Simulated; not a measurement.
Molecular dynamics of H$_{7}$ClO$_{3}$

Input:

```yaml
crystal:
  lattice:
    - [3.923914, -5.382283, 0.0]
    - [3.923914, 5.382283, 0.0]
    - [-3.723436, 0.0, 5.436953]
  atoms:
    - { symbol: H, position: [0.949692, 0.785742, 0.590002] }
    - { symbol: H, position: [0.704689, 0.542414, 0.420997] }
    - { symbol: H, position: [0.785742, 0.949692, 0.090002] }
    - { symbol: H, position: [0.542414, 0.704689, 0.920997] }
    - { symbol: H, position: [0.322148, 0.203225, 0.271089] }
    - { symbol: H, position: [0.438697, 0.434814, 0.539621] }
    - { symbol: H, position: [0.203225, 0.322148, 0.771089] }
    - { symbol: H, position: [0.434814, 0.438697, 0.039621] }
    - { symbol: H, position: [0.167291, 0.450273, 0.263854] }
    - { symbol: H, position: [0.085627, 0.613237, 0.132817] }
    - { symbol: H, position: [0.957893, 0.551148, 0.305463] }
    - { symbol: H, position: [0.450273, 0.167291, 0.763854] }
    - { symbol: H, position: [0.613237, 0.085627, 0.632817] }
    - { symbol: H, position: [0.551148, 0.957893, 0.805463] }
    - { symbol: Cl, position: [0.859038, 0.18332, 0.541248] }
    - { symbol: Cl, position: [0.18332, 0.859038, 0.041248] }
    - { symbol: O, position: [0.843097, 0.651487, 0.418648] }
    - { symbol: O, position: [0.651487, 0.843097, 0.918648] }
    - { symbol: O, position: [0.385078, 0.387244, 0.364146] }
    - { symbol: O, position: [0.387244, 0.385078, 0.864146] }
    - { symbol: O, position: [0.028331, 0.483708, 0.184507] }
    - { symbol: O, position: [0.483708, 0.028331, 0.684507] }
basis:
  ecutwfc: 420.0
kpoints:
  mp_grid: { grid: [2, 2, 2] }
hamiltonian:
  xc: pbe
scf:
  occupations: { method: fermi_dirac, width: 0.05 }
  lower_state_search: "off"
md:
  timestep: 0.75
  n_steps: 230
  ensemble: nvt_nose_hoover
  temperature: 700.0
  initial_velocities: maxwell_boltzmann
  seed: 751726
  nose_hoover: { tau: 100.0, chain_length: 3 }
```

Run as:

```bash
$ dft run input.yaml --threads 1 --pin off --max-ram 3072MiB --backend cpu --events-out ev --progress --plain --runs-dir out
```

It starts from an unrelaxed structure (largest force component 0.62 eV/Å).

Output, in part (step lines):

```
md step     0: t =     0.00 fs  T =   700.0 K  F+E_penalty+E_count = -5791.50662306 eV  E_kin = 1.900122 eV  conserved = -5789.60650107 eV  (8 SCF iters)
md step     1: t =     0.75 fs  T =   658.9 K  F+E_penalty+E_count = -5791.39767556 eV  E_kin = 1.788646 eV  conserved = -5789.60903146 eV  (8 SCF iters)
md step     2: t =     1.50 fs  T =   539.3 K  F+E_penalty+E_count = -5791.05755434 eV  E_kin = 1.464019 eV  conserved = -5789.59355126 eV  (8 SCF iters)
md step     3: t =     2.25 fs  T =   429.9 K  F+E_penalty+E_count = -5790.74046136 eV  E_kin = 1.167023 eV  conserved = -5789.57349845 eV  (8 SCF iters)
md step     4: t =     3.00 fs  T =   421.3 K  F+E_penalty+E_count = -5790.72581862 eV  E_kin = 1.143494 eV  conserved = -5789.58247204 eV  (8 SCF iters)
md step     5: t =     3.75 fs  T =   476.7 K  F+E_penalty+E_count = -5790.89507690 eV  E_kin = 1.294011 eV  conserved = -5789.60136012 eV  (6 SCF iters)
md step     6: t =     4.50 fs  T =   502.5 K  F+E_penalty+E_count = -5790.96630888 eV  E_kin = 1.364133 eV  conserved = -5789.60267776 eV  (8 SCF iters)
md step     7: t =     5.25 fs  T =   474.6 K  F+E_penalty+E_count = -5790.88172733 eV  E_kin = 1.288311 eV  conserved = -5789.59416770 eV  (7 SCF iters)
[... lines left out ...]
md step   230: t =   172.50 fs  T =   588.9 K  F+E_penalty+E_count = -5790.33543365 eV  E_kin = 1.598632 eV  conserved = -5789.58240088 eV  (8 SCF iters)
```

The steps, from the saved trajectory:

```tsv
time (fs)	T (K)	potential energy less start (eV)	conserved less start (meV/atom)
0.0	700	0.000	0.00
5.2	475	0.625	0.56
10.5	378	0.896	0.84
15.8	303	1.106	0.84
21.0	434	0.759	0.93
26.2	301	1.131	0.99
31.5	424	0.800	0.48
36.8	397	0.891	0.51
42.0	431	0.824	0.74
47.2	319	1.149	0.82
52.5	362	1.058	0.92
57.8	423	0.917	0.74
63.0	535	0.646	0.65
68.2	533	0.684	0.42
73.5	499	0.816	0.43
78.8	523	0.805	0.98
84.0	568	0.730	1.10
89.2	568	0.776	1.10
94.5	606	0.705	0.53
99.8	685	0.537	0.76
105.0	663	0.636	0.57
110.2	718	0.512	0.12
115.5	571	0.960	0.89
120.8	628	0.826	0.47
126.0	508	1.194	1.23
131.2	562	1.072	1.16
136.5	546	1.137	1.03
141.8	669	0.813	0.37
147.0	700	0.757	0.63
152.2	590	1.084	0.79
157.5	546	1.221	0.89
162.8	601	1.100	1.10
168.0	577	1.180	0.84
```

All steps were run. The conserved energy stayed within 1.6 meV per atom of its start (net change 1.1 meV per atom), so there is no drift, though single steps change it by up to 20 meV in the whole system, a sign of fast motions only just resolved. The mean temperature of the second half is 15 % below the set value. A run of 0.17 ps of so small a system gives no equilibrium averages. Limits of this set-up: coarse k mesh.

Mean squared displacements from the first frame to the last, about the centre of mass: H 1.19 Å², Cl 0.42 Å², O 0.97 Å².

Last frame:

```xyz
22
Lattice="3.9239 -5.3823 0.0000 3.9239 5.3823 0.0000 -3.7234 0.0000 5.4370" Properties=species:S:1:pos:R:3
H 3.643 -0.923 3.330
H 2.702 -0.213 2.006
H 6.274 1.659 0.992
H 1.222 2.253 5.692
H 0.857 0.153 1.038
H 0.865 0.635 2.452
H -0.748 -0.183 4.017
H 4.155 -0.892 -0.351
H 1.270 2.421 1.583
H 2.316 3.318 0.764
H 4.201 -1.252 1.732
H -0.401 -2.781 3.626
H 0.357 -4.235 3.464
H 2.528 1.395 4.633
Cl 2.804 -3.976 3.103
Cl 3.947 3.989 -0.002
O 3.600 -0.681 2.334
O 1.969 1.532 5.622
O 1.505 0.527 1.729
O -0.370 -1.045 4.368
O 1.464 3.345 1.288
O -0.602 -3.792 3.519
```

Time of the run: 13 min on 1 thread of Intel(R) Xeon(R) Platinum 8259CL CPU @ 2.50GHz (Skylake/Cascade Lake), on a shared host, peak memory 0.58 GiB.
